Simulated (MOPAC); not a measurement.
**C7H12 (norbornane): AM1**

Wanted: a geometry optimisation of C7H12 (norbornane). 

The calculation is run with MOPAC 23.2.5.

**Measured values to compare with.**

From CRC Handbook of Chemistry and Physics, for the gas at 298.15 K: heat of formation -13.1 kcal/mol.

The runs below try to reproduce these values; the comparison stands at the end.

**1. The molecule**

The species is C7H12 (19 atoms), typed as a singlet with charge 0. As SMILES, `C1CC2CCC1C2`. The start is not the relaxed shape. The run starts from this shape.

Some bond lengths: C1–C2 1.498 Å, C2–C3 1.560 Å, C3–C4 1.526 Å, C4–C5 1.525 Å, C1–C6 1.545 Å, C5–C6 1.525 Å, C3–C7 1.515 Å, C6–C7 1.519 Å, C1–H8 1.085 Å, C1–H9 1.110 Å, C2–H10 1.096 Å, C2–H11 1.079 Å, C3–H12 1.080 Å, C4–H13 1.076 Å, C4–H14 1.086 Å, C5–H15 1.062 Å. Some angles: C1–C2–C3 103.1°, C2–C1–C6 104.4°, C2–C3–C4 107.9°, C2–C3–C7 100.6°, C4–C3–C7 101.4°, C3–C4–C5 103.7°, C4–C5–C6 103.2°, C1–C6–C5 106.6°, C1–C6–C7 100.7°, C5–C6–C7 102.2°.

**2. A geometry optimisation at AM1**

File job.mop:

```
AM1 CYCLES=300 GRADIENTS BONDS GNORM=0.02 DISP AUX(PRECISION=6) THREADS=1
optimise of C7H12

C     -0.606029     1.368616    -0.240821
C      0.601237     0.961729    -1.029209
C      1.102063    -0.309996    -0.276514
C      0.096764    -1.430205    -0.526727
C     -1.139648    -0.984440     0.246784
C     -0.694726     0.323192     0.893059
C      0.779296     0.067372     1.155070
H     -1.514293     1.400301    -0.834108
H     -0.494660     2.391040     0.175534
H      1.402423     1.709705    -1.017811
H      0.385507     0.732189    -2.061445
H      2.126341    -0.572320    -0.498953
H     -0.103390    -1.539907    -1.578166
H      0.486722    -2.376742    -0.163133
H     -2.005806    -0.883016    -0.359503
H     -1.391407    -1.724150     1.047819
H     -1.310783     0.642568     1.731374
H      0.930584    -0.731936     1.887601
H      1.308481     0.958316     1.485085
```

Command:

```bash
mopac job.mop
```

job.out:

```text
MOPAC v23.2.5
AM1 CALCULATION RESULTS

 *  AM1        - The AM1 Hamiltonian to be used
 *  THREADS=1  - MULTI-THREADING NOT USED
 *  CYCLES=    - DO A MAXIMUM OF 300 STEPS
 *  GNORM      - EXIT WHEN GRADIENT NORM DROPS BELOW 0.020
 *  AUX        - OUTPUT AUXILIARY INFORMATION
 *  GRADIENTS  - ALL GRADIENTS TO BE PRINTED
 *  DISP       - PRINT DISPERSION AND HYDROGEN BOND ENERGIES
 *  BONDS      - FINAL BOND-ORDER MATRIX TO BE PRINTED
AM1 CYCLES=300 GRADIENTS BONDS GNORM=0.02 DISP AUX(PRECISION=6) THREADS=1
 optimise of C7H12

   ATOM   CHEMICAL          X               Y               Z
  NUMBER   SYMBOL      (ANGSTROMS)     (ANGSTROMS)     (ANGSTROMS)

     1       C         -0.60602900  *   1.36861600  *  -0.24082100  *
     2       C          0.60123700  *   0.96172900  *  -1.02920900  *
     3       C          1.10206300  *  -0.30999600  *  -0.27651400  *
     4       C          0.09676400  *  -1.43020500  *  -0.52672700  *
     5       C         -1.13964800  *  -0.98444000  *   0.24678400  *
     6       C         -0.69472600  *   0.32319200  *   0.89305900  *
[... 11 lines of this table left out ...]
    18       H          0.93058400  *  -0.73193600  *   1.88760100  *
    19       H          1.30848100  *   0.95831600  *   1.48508500  *

          CARTESIAN COORDINATES

    NO.       ATOM           X           Y           Z

     1         C         -0.6060      1.3686     -0.2408
     2         C          0.6012      0.9617     -1.0292
     3         C          1.1021     -0.3100     -0.2765
     4         C          0.0968     -1.4302     -0.5267
     5         C         -1.1396     -0.9844      0.2468
     6         C         -0.6947      0.3232      0.8931
[... 11 lines of this table left out ...]
    18         H          0.9306     -0.7319      1.8876
    19         H          1.3085      0.9583      1.4851

           Empirical Formula: C7 H12  =    19 atoms

      MOLECULAR POINT GROUP   :   C2v

      RHF CALCULATION, NO. OF DOUBLY OCCUPIED LEVELS = 20

          Geometry optimization using EF

          DIAGONAL MATRIX USED AS START HESSIAN

 CYCLE:     1 TIME:   0.016 TIME LEFT:  2.00D  GRAD.:   118.577 HEAT: -7.183597
 CYCLE:     2 TIME:   0.008 TIME LEFT:  2.00D  GRAD.:    61.740 HEAT: -12.54606
 CYCLE:     3 TIME:   0.008 TIME LEFT:  2.00D  GRAD.:    42.097 HEAT: -13.86520
 CYCLE:     4 TIME:   0.008 TIME LEFT:  2.00D  GRAD.:    27.352 HEAT: -14.17147
 CYCLE:     5 TIME:   0.008 TIME LEFT:  2.00D  GRAD.:    28.976 HEAT: -14.20967
 CYCLE:     6 TIME:   0.008 TIME LEFT:  2.00D  GRAD.:    11.862 HEAT: -14.42664
 CYCLE:     7 TIME:   0.008 TIME LEFT:  2.00D  GRAD.:    11.823 HEAT: -14.44032
 CYCLE:     8 TIME:   0.008 TIME LEFT:  2.00D  GRAD.:    10.629 HEAT: -14.45945
 CYCLE:     9 TIME:   0.008 TIME LEFT:  2.00D  GRAD.:    11.307 HEAT: -14.46943
 CYCLE:    10 TIME:   0.008 TIME LEFT:  2.00D  GRAD.:     4.632 HEAT: -14.50162
 CYCLE:    11 TIME:   0.008 TIME LEFT:  2.00D  GRAD.:     3.544 HEAT: -14.50774
 CYCLE:    12 TIME:   0.008 TIME LEFT:  2.00D  GRAD.:     2.548 HEAT: -14.51473
 CYCLE:    13 TIME:   0.008 TIME LEFT:  2.00D  GRAD.:     3.977 HEAT: -14.52160
 CYCLE:    14 TIME:   0.000 TIME LEFT:  2.00D  GRAD.:     3.019 HEAT: -14.52646
 CYCLE:    15 TIME:   0.008 TIME LEFT:  2.00D  GRAD.:     2.672 HEAT: -14.52858
 CYCLE:    16 TIME:   0.008 TIME LEFT:  2.00D  GRAD.:     2.020 HEAT: -14.53050
 CYCLE:    17 TIME:   0.000 TIME LEFT:  2.00D  GRAD.:     4.832 HEAT: -14.52635
 CYCLE:    18 TIME:   0.008 TIME LEFT:  2.00D  GRAD.:     2.680 HEAT: -14.53120
 CYCLE:    19 TIME:   0.008 TIME LEFT:  2.00D  GRAD.:     3.310 HEAT: -14.53063
 CYCLE:    20 TIME:   0.008 TIME LEFT:  2.00D  GRAD.:     1.437 HEAT: -14.53354
 CYCLE:    21 TIME:   0.000 TIME LEFT:  2.00D  GRAD.:     1.445 HEAT: -14.53382
 CYCLE:    22 TIME:   0.008 TIME LEFT:  2.00D  GRAD.:     0.485 HEAT: -14.53469
 CYCLE:    23 TIME:   0.008 TIME LEFT:  2.00D  GRAD.:     0.908 HEAT: -14.53471
 CYCLE:    24 TIME:   0.008 TIME LEFT:  2.00D  GRAD.:     0.447 HEAT: -14.53506
 CYCLE:    25 TIME:   0.000 TIME LEFT:  2.00D  GRAD.:     0.388 HEAT: -14.53515
 CYCLE:    26 TIME:   0.008 TIME LEFT:  2.00D  GRAD.:     0.188 HEAT: -14.53525
 CYCLE:    27 TIME:   0.008 TIME LEFT:  2.00D  GRAD.:     0.272 HEAT: -14.53528
 CYCLE:    28 TIME:   0.008 TIME LEFT:  2.00D  GRAD.:     0.252 HEAT: -14.53532
 CYCLE:    29 TIME:   0.008 TIME LEFT:  2.00D  GRAD.:     0.145 HEAT: -14.53533
 CYCLE:    30 TIME:   0.000 TIME LEFT:  2.00D  GRAD.:     0.071 HEAT: -14.53534
 CYCLE:    31 TIME:   0.008 TIME LEFT:  2.00D  GRAD.:     0.063 HEAT: -14.53535
 CYCLE:    32 TIME:   0.008 TIME LEFT:  2.00D  GRAD.:     0.058 HEAT: -14.53535
 CYCLE:    33 TIME:   0.000 TIME LEFT:  2.00D  GRAD.:     0.065 HEAT: -14.53536
 CYCLE:    34 TIME:   0.008 TIME LEFT:  2.00D  GRAD.:     0.085 HEAT: -14.53536
 CYCLE:    35 TIME:   0.008 TIME LEFT:  2.00D  GRAD.:     0.052 HEAT: -14.53536
 CYCLE:    36 TIME:   0.000 TIME LEFT:  2.00D  GRAD.:     0.069 HEAT: -14.53536
 CYCLE:    37 TIME:   0.008 TIME LEFT:  2.00D  GRAD.:     0.064 HEAT: -14.53536
 CYCLE:    38 TIME:   0.008 TIME LEFT:  2.00D  GRAD.:     0.056 HEAT: -14.53537
 CYCLE:    39 TIME:   0.000 TIME LEFT:  2.00D  GRAD.:     0.046 HEAT: -14.53537
 CYCLE:    40 TIME:   0.008 TIME LEFT:  2.00D  GRAD.:     0.071 HEAT: -14.53537
 CYCLE:    41 TIME:   0.008 TIME LEFT:  2.00D  GRAD.:     0.046 HEAT: -14.53538
 CYCLE:    42 TIME:   0.000 TIME LEFT:  2.00D  GRAD.:     0.033 HEAT: -14.53538
 CYCLE:    43 TIME:   0.008 TIME LEFT:  2.00D  GRAD.:     0.033 HEAT: -14.53538
 CYCLE:    44 TIME:   0.008 TIME LEFT:  2.00D  GRAD.:     0.033 HEAT: -14.53538
 CYCLE:    45 TIME:   0.000 TIME LEFT:  2.00D  GRAD.:     0.033 HEAT: -14.53538
 CYCLE:    46 TIME:   0.008 TIME LEFT:  2.00D  GRAD.:     0.029 HEAT: -14.53538
 CYCLE:    47 TIME:   0.000 TIME LEFT:  2.00D  GRAD.:     0.053 HEAT: -14.53538
 CYCLE:    48 TIME:   0.008 TIME LEFT:  2.00D  GRAD.:     0.028 HEAT: -14.53538
 CYCLE:    49 TIME:   0.008 TIME LEFT:  2.00D  GRAD.:     0.027 HEAT: -14.53538
 CYCLE:    50 TIME:   0.000 TIME LEFT:  2.00D  GRAD.:     0.028 HEAT: -14.53538
 CYCLE:    51 TIME:   0.008 TIME LEFT:  2.00D  GRAD.:     0.026 HEAT: -14.53538
 CYCLE:    52 TIME:   0.008 TIME LEFT:  2.00D  GRAD.:     0.026 HEAT: -14.53538

 HEAT OF FORMATION IS ESSENTIALLY STATIONARY

 -------------------------------------------------------------------------------
 AM1 CYCLES=300 GRADIENTS BONDS GNORM=0.02 DISP AUX(PRECISION=6) THREADS=1
 optimise of C7H12

     GEOMETRY OPTIMISED USING EIGENVECTOR FOLLOWING (EF).
     SCF FIELD WAS ACHIEVED

                              AM1 CALCULATION

          FINAL HEAT OF FORMATION =        -14.53538 KCAL/MOL =     -60.81603 KJ/MOL

          TOTAL ENERGY            =     -24492.23235 KCAL/MOL = ELECTRONIC ENERGY + CORE-CORE REPULSION
          ENERGY OF ATOMS         =      24477.69697 KCAL/MOL
                              SUM =        -14.53538 KCAL/MOL
          DISPERSION ENERGY       =          0.00000 KCAL/MOL
                              SUM =        -14.53538 KCAL/MOL = FINAL HEAT OF FORMATION

          TOTAL ENERGY            =      -1062.08372 EV
          ELECTRONIC ENERGY       =      -5289.61010 EV
          CORE-CORE REPULSION     =       4227.52638 EV
          COSMO AREA              =        138.76 SQUARE ANGSTROMS
          COSMO VOLUME            =        137.65 CUBIC ANGSTROMS

          GRADIENT NORM           =          0.02574          =       0.00591 PER ATOM
          IONIZATION POTENTIAL    =         10.752653 EV
          HOMO LUMO ENERGIES (EV) =        -10.753  3.590
          NO. OF FILLED LEVELS    =         20
          MOLECULAR WEIGHT        =         96.1718         POINT GROUP:  C2v

          MOLECULAR DIMENSIONS (Angstroms)

            Atom       Atom       Distance
            H    16    H    10     4.92647
            H    12    H     8     4.17518
            H    13    H    19     4.09549

          SCF CALCULATIONS        =         60

          WALL-CLOCK TIME         =      0.336 SECONDS
          COMPUTATION TIME        =      0.258 SECONDS

       FINAL  POINT  AND  DERIVATIVES

   PARAMETER     ATOM    TYPE            VALUE        GRADIENT
      1          1  C    CARTESIAN X    -0.622187     -0.004360  KCAL/ANGSTROM
      2          1  C    CARTESIAN Y     1.381775     -0.002560  KCAL/ANGSTROM
      3          1  C    CARTESIAN Z    -0.235637     -0.006704  KCAL/ANGSTROM
      4          2  C    CARTESIAN X     0.618140     -0.004877  KCAL/ANGSTROM
      5          2  C    CARTESIAN Y     0.942654     -0.004590  KCAL/ANGSTROM
      6          2  C    CARTESIAN Z    -1.037278     -0.007810  KCAL/ANGSTROM
      7          3  C    CARTESIAN X     1.118629      0.000124  KCAL/ANGSTROM
      8          3  C    CARTESIAN Y    -0.305933      0.000192  KCAL/ANGSTROM
      9          3  C    CARTESIAN Z    -0.283995     -0.000922  KCAL/ANGSTROM
     10          4  C    CARTESIAN X     0.098329      0.002290  KCAL/ANGSTROM
     11          4  C    CARTESIAN Y    -1.432664     -0.003448  KCAL/ANGSTROM
     12          4  C    CARTESIAN Z    -0.541139      0.008218  KCAL/ANGSTROM
     13          5  C    CARTESIAN X    -1.142304      0.002589  KCAL/ANGSTROM
     14          5  C    CARTESIAN Y    -0.993638     -0.000698  KCAL/ANGSTROM
     15          5  C    CARTESIAN Z     0.260131      0.008731  KCAL/ANGSTROM
     16          6  C    CARTESIAN X    -0.712516      0.001000  KCAL/ANGSTROM
     17          6  C    CARTESIAN Y     0.342008      0.003225  KCAL/ANGSTROM
     18          6  C    CARTESIAN Z     0.899054     -0.000207  KCAL/ANGSTROM
     19          7  C    CARTESIAN X     0.787950      0.003686  KCAL/ANGSTROM
     20          7  C    CARTESIAN Y     0.072781      0.008201  KCAL/ANGSTROM
     21          7  C    CARTESIAN Z     1.182879     -0.002796  KCAL/ANGSTROM
     22          8  H    CARTESIAN X    -1.541874     -0.002236  KCAL/ANGSTROM
     23          8  H    CARTESIAN Y     1.379329     -0.003335  KCAL/ANGSTROM
     24          8  H    CARTESIAN Z    -0.865962     -0.001063  KCAL/ANGSTROM
     25          9  H    CARTESIAN X    -0.485517     -0.001759  KCAL/ANGSTROM
     26          9  H    CARTESIAN Y     2.407241      0.000643  KCAL/ANGSTROM
     27          9  H    CARTESIAN Z     0.182845     -0.003783  KCAL/ANGSTROM
     28         10  H    CARTESIAN X     1.398640     -0.001706  KCAL/ANGSTROM
     29         10  H    CARTESIAN Y     1.740274     -0.000767  KCAL/ANGSTROM
     30         10  H    CARTESIAN Z    -1.035361     -0.004109  KCAL/ANGSTROM
     31         11  H    CARTESIAN X     0.361278     -0.002679  KCAL/ANGSTROM
     32         11  H    CARTESIAN Y     0.705273     -0.003958  KCAL/ANGSTROM
     33         11  H    CARTESIAN Z    -2.095967     -0.001464  KCAL/ANGSTROM
     34         12  H    CARTESIAN X     2.169103     -0.001064  KCAL/ANGSTROM
     35         12  H    CARTESIAN Y    -0.579636      0.000553  KCAL/ANGSTROM
     36         12  H    CARTESIAN Z    -0.493482     -0.000533  KCAL/ANGSTROM
     37         13  H    CARTESIAN X    -0.129167      0.000473  KCAL/ANGSTROM
     38         13  H    CARTESIAN Y    -1.537470     -0.003251  KCAL/ANGSTROM
     39         13  H    CARTESIAN Z    -1.627610      0.003190  KCAL/ANGSTROM
     40         14  H    CARTESIAN X     0.490341      0.001360  KCAL/ANGSTROM
     41         14  H    CARTESIAN Y    -2.408765      0.000412  KCAL/ANGSTROM
     42         14  H    CARTESIAN Z    -0.168409      0.003271  KCAL/ANGSTROM
     43         15  H    CARTESIAN X    -2.032780      0.000090  KCAL/ANGSTROM
     44         15  H    CARTESIAN Y    -0.863640     -0.002261  KCAL/ANGSTROM
     45         15  H    CARTESIAN Z    -0.398107      0.003301  KCAL/ANGSTROM
     46         16  H    CARTESIAN X    -1.394398      0.001683  KCAL/ANGSTROM
     47         16  H    CARTESIAN Y    -1.741934      0.001491  KCAL/ANGSTROM
     48         16  H    CARTESIAN Z     1.048684      0.004433  KCAL/ANGSTROM
     49         17  H    CARTESIAN X    -1.325157      0.001213  KCAL/ANGSTROM
     50         17  H    CARTESIAN Y     0.656659      0.001650  KCAL/ANGSTROM
     51         17  H    CARTESIAN Z     1.763930      0.000237  KCAL/ANGSTROM
     52         18  H    CARTESIAN X     0.951816      0.003369  KCAL/ANGSTROM
     53         18  H    CARTESIAN Y    -0.764604      0.004393  KCAL/ANGSTROM
     54         18  H    CARTESIAN Z     1.894890      0.000792  KCAL/ANGSTROM
     55         19  H    CARTESIAN X     1.332981      0.000804  KCAL/ANGSTROM
     56         19  H    CARTESIAN Y     0.976334      0.004107  KCAL/ANGSTROM
     57         19  H    CARTESIAN Z     1.531608     -0.002781  KCAL/ANGSTROM

   ATOM   CHEMICAL          X               Y               Z
  NUMBER   SYMBOL      (ANGSTROMS)     (ANGSTROMS)     (ANGSTROMS)

     1       C         -0.62218690  *   1.38177470  *  -0.23563660  *
     2       C          0.61813979  *   0.94265437  *  -1.03727830  *
     3       C          1.11862930  *  -0.30593319  *  -0.28399547  *
     4       C          0.09832932  *  -1.43266409  *  -0.54113879  *
     5       C         -1.14230402  *  -0.99363774  *   0.26013121  *
     6       C         -0.71251608  *   0.34200776  *   0.89905443  *
[... 11 lines of this table left out ...]
    18       H          0.95181561  *  -0.76460380  *   1.89489006  *
    19       H          1.33298136  *   0.97633357  *   1.53160752  *

                             CARTESIAN COORDINATES

   1    C       -0.622186905     1.381774695    -0.235636602
   2    C        0.618139790     0.942654366    -1.037278301
   3    C        1.118629295    -0.305933187    -0.283995465
   4    C        0.098329317    -1.432664092    -0.541138788
   5    C       -1.142304023    -0.993637745     0.260131211
   6    C       -0.712516082     0.342007755     0.899054427
[... 11 lines of this table left out ...]
  18    H        0.951815611    -0.764603803     1.894890057
  19    H        1.332981363     0.976333567     1.531607518

           Empirical Formula: C7 H12  =    19 atoms

      MOLECULAR POINT GROUP   :   C2v

                  EIGENVALUES
 -41.08219 -31.24228 -30.06266 -28.31384 -22.86243 -20.71423 -19.39455 -17.15047
 -15.99446 -15.69179 -13.39775 -13.35810 -12.69762 -12.14217 -12.05727 -11.87425
 -11.80540 -11.56778 -11.10775 -10.75265   3.58964   3.62558   3.64395   4.27889
   4.28842   4.39678   4.43627   4.58609   4.60734   4.64125   4.77673   4.78011
   4.97729   5.15240   5.16627   5.20812   5.24375   5.32249   5.34939   5.50924

              NET ATOMIC CHARGES AND DIPOLE CONTRIBUTIONS

  ATOM NO.   TYPE          CHARGE      No. of ELECS.   s-Pop       p-Pop
    1          C          -0.158135        4.1581     1.22904     2.92910
    2          C          -0.158133        4.1581     1.22904     2.92909
    3          C          -0.118214        4.1182     1.22743     2.89078
    4          C          -0.158146        4.1581     1.22904     2.92911
    5          C          -0.158139        4.1581     1.22904     2.92910
    6          C          -0.118206        4.1182     1.22744     2.89077
[... 11 lines of this table left out ...]
   18          H           0.087511        0.9125     0.91249
   19          H           0.087530        0.9125     0.91247
 DIPOLE           X         Y         Z       TOTAL
 POINT-CHG.     0.008     0.001     0.011     0.014
 HYBRID        -0.018    -0.002    -0.027     0.033
 SUM           -0.011    -0.001    -0.016     0.019

          ATOMIC ORBITAL ELECTRON POPULATIONS

     Atom    s        px        py        pz
    1  C   1.22904   0.97932   0.98162   0.96817
    2  C   1.22904   0.97231   0.97135   0.98543
    3  C   1.22743   0.98293   0.95270   0.95515
    4  C   1.22904   0.95293   0.97662   0.99956
    5  C   1.22904   0.97319   0.96544   0.99046
    6  C   1.22744   0.96357   0.95333   0.97387
    7  C   1.23572   0.95659   1.01080   0.96072
    8  H   0.91741
    9  H   0.92047
   10  H   0.92048
   11  H   0.91741
   12  H   0.89534
   13  H   0.91742
   14  H   0.92048
   15  H   0.91741
   16  H   0.92048
   17  H   0.89534
   18  H   0.91249
   19  H   0.91247

          BONDING CONTRIBUTION OF EACH M.O.

  1.7028  1.7279  1.7165  1.7411  1.8021  1.8516  1.8567  2.0751  2.0644  2.0465
  2.0731  2.0705  2.0935  2.0829  2.1013  2.0906  2.1003  2.1045  2.0907  2.0916
 -1.9175 -1.9067 -1.9050 -1.9041 -1.9454 -1.8955 -1.9218 -2.0892 -2.1545 -2.0271
 -1.9538 -2.0436 -2.0028 -2.0150 -2.0155 -1.9309 -1.9490 -1.9442 -2.0154 -1.9468

            (VALENCIES)   BOND ORDERS

     1  C     (3.940)     2  C 0.984     6  C 0.978     9  H 0.968     8  H 0.967

     2  C     (3.940)     1  C 0.984     3  C 0.978    10  H 0.968    11  H 0.967

     3  C     (3.939)     2  C 0.978     4  C 0.978     7  C 0.977    12  H 0.955

[... 29 lines of this table left out ...]

    19  H     (0.992)     7  C 0.966

 *                    *
 * JOB ENDED NORMALLY *
 *                    *

 TOTAL JOB TIME:             0.34 SECONDS

 == MOPAC DONE ==
```

Run time: 0.36 s. Hardware: 1 thread of Arm Neoverse N1, shared host.

The path in brief:

```tsv
step	energy from the first frame kept (eV)	largest force (eV/Å)
0	0.0000	1.9740
3	-0.3030	0.6907
6	-0.3147	0.2278
9	-0.3173	0.0865
12	-0.3182	0.0811
15	-0.3186	0.0374
18	-0.3186	0.0837
21	-0.3188	0.0091
24	-0.3188	0.0082
27	-0.3188	0.0055
30	-0.3188	0.0014
33	-0.3188	0.0015
36	-0.3188	0.0014
39	-0.3188	0.0013
42	-0.3188	0.0006
45	-0.3188	0.0005
48	-0.3188	0.0005
51	-0.3188	0.0004
```

After the run. Some bond lengths: C1–C2 1.541 Å, C2–C3 1.542 Å, C3–C4 1.542 Å, C4–C5 1.541 Å, C1–C6 1.542 Å, C5–C6 1.542 Å, C3–C7 1.551 Å, C6–C7 1.551 Å, C1–H8 1.115 Å, C1–H9 1.116 Å, C2–H10 1.116 Å, C2–H11 1.115 Å, C3–H12 1.106 Å, C4–H13 1.115 Å, C4–H14 1.116 Å, C5–H15 1.115 Å. Some angles: C1–C2–C3 103.8°, C2–C1–C6 103.8°, C2–C3–C4 107.2°, C2–C3–C7 101.3°, C4–C3–C7 101.3°, C3–C4–C5 103.8°, C4–C5–C6 103.8°, C1–C6–C5 107.2°, C1–C6–C7 101.3°, C5–C6–C7 101.3°.

**3. Results**

Level: AM1.

| quantity | value |
| --- | --- |
| total energy at the end | -39.03086 Eh |
| dipole moment | 0.02 D |
| HOMO energy | -10.75 eV |
| LUMO energy | 3.59 eV |
| HOMO–LUMO gap | 14.34 eV |
| heat of formation | -14.5 kcal/mol |

In words: At the final geometry: Some bond lengths: C1–C2 1.541 Å, C2–C3 1.542 Å, C3–C4 1.542 Å, C4–C5 1.541 Å, C1–C6 1.542 Å, C5–C6 1.542 Å, C3–C7 1.551 Å, C6–C7 1.551 Å, C1–H8 1.115 Å, C1–H9 1.116 Å, C2–H10 1.116 Å, C2–H11 1.115 Å, C3–H12 1.106 Å, C4–H13 1.115 Å, C4–H14 1.116 Å, C5–H15 1.115 Å. Some angles: C1–C2–C3 103.8°, C2–C1–C6 103.8°, C2–C3–C4 107.2°, C2–C3–C7 101.3°, C4–C3–C7 101.3°, C3–C4–C5 103.8°, C4–C5–C6 103.8°, C1–C6–C5 107.2°, C1–C6–C7 101.3°, C5–C6–C7 101.3°. The optimisation took 51 steps and changed the energy by -0.319 eV. The measured heat of formation at 298 K is -13.1 kcal/mol (CRC Handbook of Chemistry and Physics); the method is off by -1.4 kcal/mol.
